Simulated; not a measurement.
# BGeH4 (doublet): the correlation ladder at distance Ge1–B2 = 3.146 Å, cc-pVDZ, part 2 of 2

Gaussian basis; cc-pVDZ, core rule «outside noble gas», up to 15 orbitals frozen. The steps go on from the part before.

### 8 CCSDT(Q) on UHF

in.yaml

```yaml
crystal:
  periodic: [false, false, false]
  atoms:
    - {symbol: Ge, position_ang: [0.000000, 0.000000, 0.454239]}
    - {symbol: B, position_ang: [0.000000, 0.000000, -2.691761]}
    - {symbol: H, position_ang: [0.000000, 1.255258, 1.338886]}
    - {symbol: H, position_ang: [0.000000, -1.255258, 1.338886]}
    - {symbol: H, position_ang: [0.000000, 1.042369, -3.271170]}
    - {symbol: H, position_ang: [0.000000, -1.042369, -3.271170]}
basis:
  gaussian: {orbitals: cc-pVDZ}
magnetization: {spin_polarized: true, initial_magnetization: 1}
correlation: {method: ccsdt_q, electrons: outside_noble_gas}
```

The run is started by

```sh
$ dft run in.yaml --threads 1 --pin off --events-out ev --progress --plain --max-ram 2393MiB
```

Standard output, cut to the lines that bear on the results:

```text
Functional definition: HF
  name "HF"
  cite "Fock, Z. Phys. 61, 126 (1930) doi:10.1007/BF01340294"
  parent pbe
[...]
1177 factors; integrals over basis functions are off by at most 2.5e-7 eV
[...]
mean field -57203.65711562 eV, -2102.1956249675 hartree, gradient 1.3e-6 eV, S^2 1.403894; 14 other end points of the search recorded, 0 dependent functions left out
determinant -57203.65711562 eV, -2102.1956249675 hartree, with singles and doubles -57208.95033616 eV, -2102.3901472345 hartree
determinant -57203.35078810 eV, -2102.1843676389 hartree, with singles and doubles -57208.62083505 eV, -2102.3780382921 hartree
determinant -57203.10107342 eV, -2102.1751907938 hartree, with singles and doubles -57208.83670977 eV, -2102.3859715417 hartree
determinant -57202.95884613 eV, -2102.1699640372 hartree, with singles and doubles -57208.45424199 eV, -2102.3719161102 hartree
[...]
determinant -57202.95884613 eV, -2102.1699640372 hartree, with singles and doubles -57208.45441220 eV, -2102.3719223651 hartree
determinant -57202.99593476 eV, -2102.1713270191 hartree, with singles and doubles -57208.93277396 eV, -2102.3895018358 hartree
determinant -57202.99593476 eV, -2102.1713270191 hartree, with singles and doubles -57208.94379708 eV, -2102.3899069279 hartree
15 core orbitals not correlated: weight in the atoms' cores, before any rotation towards them, 0.999 or more for the frozen orbitals, at most 0.000 for the correlated occupied ones
reference -57203.65711562 eV, -2102.1956249675 hartree; 6, 5 occupied and 40, 41 virtual orbitals, 1177 factors
second order -3.93859741 eV of doubles, -0.00000000 eV of singles
cycle   1  -4.75312737 eV  change   -8.1e-1 eV  update   8.2e-2
[...]
cycle  30  -5.59617205 eV  change   -3.4e-7 eV  update   2.2e-7
perturbative correction -0.02033926 eV, -0.0007474539 hartree
Total energy: -57209.27362692 eV, -2102.4020279511 hartree
```

Wall time 1.9 min (1 thread of Arm Neoverse V1, shared host); peak memory 0.73 GiB.

From the report: ⟨S²⟩ of the determinant 1.404 (pure doublet: 0.75); correlation -5.6165 eV; T1 0.085; largest double amplitude 0.28. The determinant is far from a pure spin state, so its energy mixes those of several spin states (harmless only where they are near-degenerate, as at dissociation).

### 9 CASSCF and MRCISD+Q, 3 electrons in 3 orbitals

in.yaml, as its differences from that of step 8:

```diff
@@ -11,3 +11,3 @@
   gaussian: {orbitals: cc-pVDZ}
-magnetization: {spin_polarized: true, initial_magnetization: 1}
-correlation: {method: ccsdt_q, electrons: outside_noble_gas}
+magnetization: {spin_polarized: false, initial_magnetization: 1}
+correlation: {method: fic_mrcisd_q, electrons: outside_noble_gas, active_space: {window: {electrons: 3, orbitals: 3}}}
```

The command is unchanged.

Standard output, cut to the lines that bear on the results:

```text
Functional definition: HF
  name "HF"
  cite "Fock, Z. Phys. 61, 126 (1930) doi:10.1007/BF01340294"
  parent pbe
[...]
632 factors; integrals over basis functions are off by at most 1.2e-3 eV
[...]
mean field -57202.93705732 eV, -2102.1691633130 hartree, gradient 2.3e-6 eV, S^2 0.750000; 9 other end points of the search recorded, 0 dependent functions left out
reference -57202.93705732 eV, -2102.1691633130 hartree; 21, 20 occupied and 40, 41 virtual orbitals, 632 factors
state -57204.01238700 eV, -2102.2086809501 hartree
contracted CI cycle   1: correlation 0.00000000 eV, 0.0000000000 hartree, residual 1.65e1 eV
contracted CI cycle   2: correlation -4.59357873 eV, -0.1688109045 hartree, residual 2.26e0 eV
contracted CI cycle   3: correlation -4.70088301 eV, -0.1727542643 hartree, residual 5.51e-1 eV
contracted CI cycle   4: correlation -4.70751511 eV, -0.1729979893 hartree, residual 1.57e-1 eV
contracted CI cycle   5: correlation -4.70813149 eV, -0.1730206411 hartree, residual 5.59e-2 eV
contracted CI cycle   6: correlation -4.70821798 eV, -0.1730238194 hartree, residual 2.10e-2 eV
contracted CI cycle   7: correlation -4.70823063 eV, -0.1730242843 hartree, residual 7.56e-3 eV
contracted CI cycle   8: correlation -4.70823226 eV, -0.1730243443 hartree, residual 2.99e-3 eV
contracted CI cycle   9: correlation -4.70823248 eV, -0.1730243524 hartree, residual 1.13e-3 eV
contracted CI cycle  10: correlation -4.70823251 eV, -0.1730243534 hartree, residual 3.95e-4 eV
state -57204.01238700 eV, -2102.2086809501 hartree; corrected -57209.19614904 eV, -2102.3991806913 hartree
Total energy: -57209.19614904 eV, -2102.3991806913 hartree
```

Run time: 6 s. Hardware: 1 thread of Arm Neoverse V1, shared host.

From the report: 5 determinants; active occupations 1.76, 1.00, 0.24.

### 10 CASSCF and NEVPT2, 3 electrons in 3 orbitals

in.yaml, as its differences from that of step 9:

```diff
@@ -12,2 +12,2 @@
 magnetization: {spin_polarized: false, initial_magnetization: 1}
-correlation: {method: fic_mrcisd_q, electrons: outside_noble_gas, active_space: {window: {electrons: 3, orbitals: 3}}}
+correlation: {method: sc_nevpt2, electrons: outside_noble_gas, active_space: {window: {electrons: 3, orbitals: 3}}}
```

Launched as before.

Standard output, cut to the lines that bear on the results:

```text
Functional definition: HF
  name "HF"
  cite "Fock, Z. Phys. 61, 126 (1930) doi:10.1007/BF01340294"
  parent pbe
[...]
632 factors; integrals over basis functions are off by at most 1.2e-3 eV
[...]
mean field -57202.93705732 eV, -2102.1691633130 hartree, gradient 2.3e-6 eV, S^2 0.750000; 9 other end points of the search recorded, 0 dependent functions left out
reference -57202.93705732 eV, -2102.1691633130 hartree; 21, 20 occupied and 40, 41 virtual orbitals, 632 factors
state -57204.01238700 eV, -2102.2086809501 hartree
state -57204.01238700 eV, -2102.2086809501 hartree; corrected -57207.97362085 eV, -2102.3542536089 hartree
Total energy: -57207.97362085 eV, -2102.3542536089 hartree
```

Wall time 6 s (1 thread of Arm Neoverse V1, shared host).

From the report: 5 determinants; active occupations 1.76, 1.00, 0.24.

### 11 CASSCF and MRCISD+Q, 9 electrons in 9 orbitals

in.yaml, as its differences from that of step 10:

```diff
@@ -12,2 +12,2 @@
 magnetization: {spin_polarized: false, initial_magnetization: 1}
-correlation: {method: sc_nevpt2, electrons: outside_noble_gas, active_space: {window: {electrons: 3, orbitals: 3}}}
+correlation: {method: fic_mrcisd_q, electrons: outside_noble_gas, active_space: {window: {electrons: 9, orbitals: 9}}}
```

The command is unchanged.

Standard output, cut to the lines that bear on the results:

```text
Functional definition: HF
  name "HF"
  cite "Fock, Z. Phys. 61, 126 (1930) doi:10.1007/BF01340294"
  parent pbe
[...]
632 factors; integrals over basis functions are off by at most 1.2e-3 eV
[...]
mean field -57202.93705732 eV, -2102.1691633130 hartree, gradient 2.3e-6 eV, S^2 0.750000; 9 other end points of the search recorded, 0 dependent functions left out
reference -57202.93705732 eV, -2102.1691633130 hartree; 21, 20 occupied and 40, 41 virtual orbitals, 632 factors
state -57205.31520925 eV, -2102.2565587847 hartree
contracted CI cycle   1: correlation 0.00000000 eV, 0.0000000000 hartree, residual 1.44e1 eV
contracted CI cycle   2: correlation -3.48324740 eV, -0.1280069811 hartree, residual 2.71e0 eV
contracted CI cycle   3: correlation -3.61470573 eV, -0.1328379854 hartree, residual 6.57e-1 eV
contracted CI cycle   4: correlation -3.62295141 eV, -0.1331410086 hartree, residual 2.00e-1 eV
contracted CI cycle   5: correlation -3.62388680 eV, -0.1331753835 hartree, residual 8.10e-2 eV
contracted CI cycle   6: correlation -3.62406479 eV, -0.1331819244 hartree, residual 3.92e-2 eV
contracted CI cycle   7: correlation -3.62410137 eV, -0.1331832688 hartree, residual 1.77e-2 eV
contracted CI cycle   8: correlation -3.62410756 eV, -0.1331834963 hartree, residual 7.48e-3 eV
contracted CI cycle   9: correlation -3.62410863 eV, -0.1331835356 hartree, residual 2.98e-3 eV
contracted CI cycle  10: correlation -3.62410881 eV, -0.1331835422 hartree, residual 1.10e-3 eV
contracted CI cycle  11: correlation -3.62410883 eV, -0.1331835430 hartree, residual 4.03e-4 eV
state -57205.31520925 eV, -2102.2565587847 hartree; corrected -57209.22253361 eV, -2102.4001503064 hartree
Total energy: -57209.22253361 eV, -2102.4001503064 hartree
```

Run time: 34 s. Hardware: 1 thread of Arm Neoverse V1, shared host; peak memory 0.38 GiB.

From the report: 8,036 determinants; active occupations 1.98, 1.98, 1.97, 1.78, 1.00, 0.23, 0.03, 0.02, 0.02.

### 12 CASSCF and NEVPT2, 9 electrons in 9 orbitals

in.yaml, as its differences from that of step 11:

```diff
@@ -12,2 +12,2 @@
 magnetization: {spin_polarized: false, initial_magnetization: 1}
-correlation: {method: fic_mrcisd_q, electrons: outside_noble_gas, active_space: {window: {electrons: 9, orbitals: 9}}}
+correlation: {method: sc_nevpt2, electrons: outside_noble_gas, active_space: {window: {electrons: 9, orbitals: 9}}}
```

Launched as before.

Standard output, cut to the lines that bear on the results:

```text
Functional definition: HF
  name "HF"
  cite "Fock, Z. Phys. 61, 126 (1930) doi:10.1007/BF01340294"
  parent pbe
[...]
632 factors; integrals over basis functions are off by at most 1.2e-3 eV
[...]
mean field -57202.93705732 eV, -2102.1691633130 hartree, gradient 2.3e-6 eV, S^2 0.750000; 9 other end points of the search recorded, 0 dependent functions left out
reference -57202.93705732 eV, -2102.1691633130 hartree; 21, 20 occupied and 40, 41 virtual orbitals, 632 factors
state -57205.31520925 eV, -2102.2565587847 hartree
state -57205.31520925 eV, -2102.2565587847 hartree; corrected -57208.10229637 eV, -2102.3589823471 hartree
Total energy: -57208.10229637 eV, -2102.3589823471 hartree
```

It took 30 s on 1 thread of Arm Neoverse V1, shared host.

From the report: 8,036 determinants; active occupations 1.98, 1.98, 1.97, 1.78, 1.00, 0.23, 0.03, 0.02, 0.02.

### 13 The ladder

No level here is safe as a reference; RCCSDT(Q) serves as a yardstick only. Rows without a time come out of other runs: HF, MP2 and CCSD of CCSD(T), CCSDT of CCSDT(Q), CASSCF and MRCISD of the multireference runs.

Differences are taken before rounding.

| method | energy from the lowest RHF (meV) | from RCCSDT(Q) (meV) | time |
| --- | --- | --- | --- |
| RHF | 0.0 | +6331.3 |  |
| UHF | -720.0 | +5611.3 |  |
| RMP2 | -4724.9 | +1606.4 |  |
| UMP2 | -4658.6 | +1672.8 |  |
| CISD | -5430.3 | +901.0 | 6.5 s |
| RCCSD | -6015.6 | +315.8 |  |
| UCCSD | -6034.0 | +297.4 |  |
| RCCSD(T) | -6245.5 | +85.8 | 20 s |
| UCCSD(T) | -6211.8 | +119.5 | 28 s |
| BCCD(T) | -6236.1 | +95.2 | 23 s |
| RCCSDT | -6312.0 | +19.3 |  |
| UCCSDT | -6316.2 | +15.1 |  |
| RCCSDT(Q) | -6331.3 | 0 | 1.8 min |
| UCCSDT(Q) | -6336.6 | -5.2 | 1.9 min |
| CASSCF pair | -1075.3 | +5256.0 |  |
| NEVPT2 pair | -5036.6 | +1294.8 | 6 s |
| MRCISD pair | -5783.6 | +547.8 |  |
| MRCISD+Q pair | -6259.1 | +72.2 | 6 s |
| CASSCF frontier | -2378.2 | +3953.2 |  |
| NEVPT2 frontier | -5165.2 | +1166.1 | 30 s |
| MRCISD frontier | -6002.3 | +329.1 |  |
| MRCISD+Q frontier | -6285.5 | +45.9 | 34 s |

Among the levels timed on like hardware and quicker than the yardstick, those that no quicker one beats, quickest first: MRCISD+Q pair (6 s, +72.2 meV); MRCISD+Q frontier (34 s, +45.9 meV).

### 14 Outcome

This closing draws on all 2 parts.

```
                      quantity        value
RCCSDT(Q) below the RHF energy   -6.3313 eV
           RMP2 from RCCSDT(Q)  +1606.4 meV
           UMP2 from RCCSDT(Q)  +1672.8 meV
          RCCSD from RCCSDT(Q)   +315.8 meV
       RCCSD(T) from RCCSDT(Q)    +85.8 meV
       UCCSD(T) from RCCSDT(Q)   +119.5 meV
      UCCSDT(Q) from RCCSDT(Q)     -5.2 meV
    NEVPT2 pair from RCCSDT(Q)  +1294.8 meV
  MRCISD+Q pair from RCCSDT(Q)    +72.2 meV
NEVPT2 frontier from RCCSDT(Q)  +1166.1 meV
                 T1 diagnostic        0.038
```

What this shows: RCCSD(T) lands +85.8 meV from the yardstick (1.4 % of the correlation energy). CCSD(T) misses by +85.8 meV on the restricted determinant and by +119.5 meV on the unrestricted one; the two need not hold the same state or core. Warnings: spin contamination.
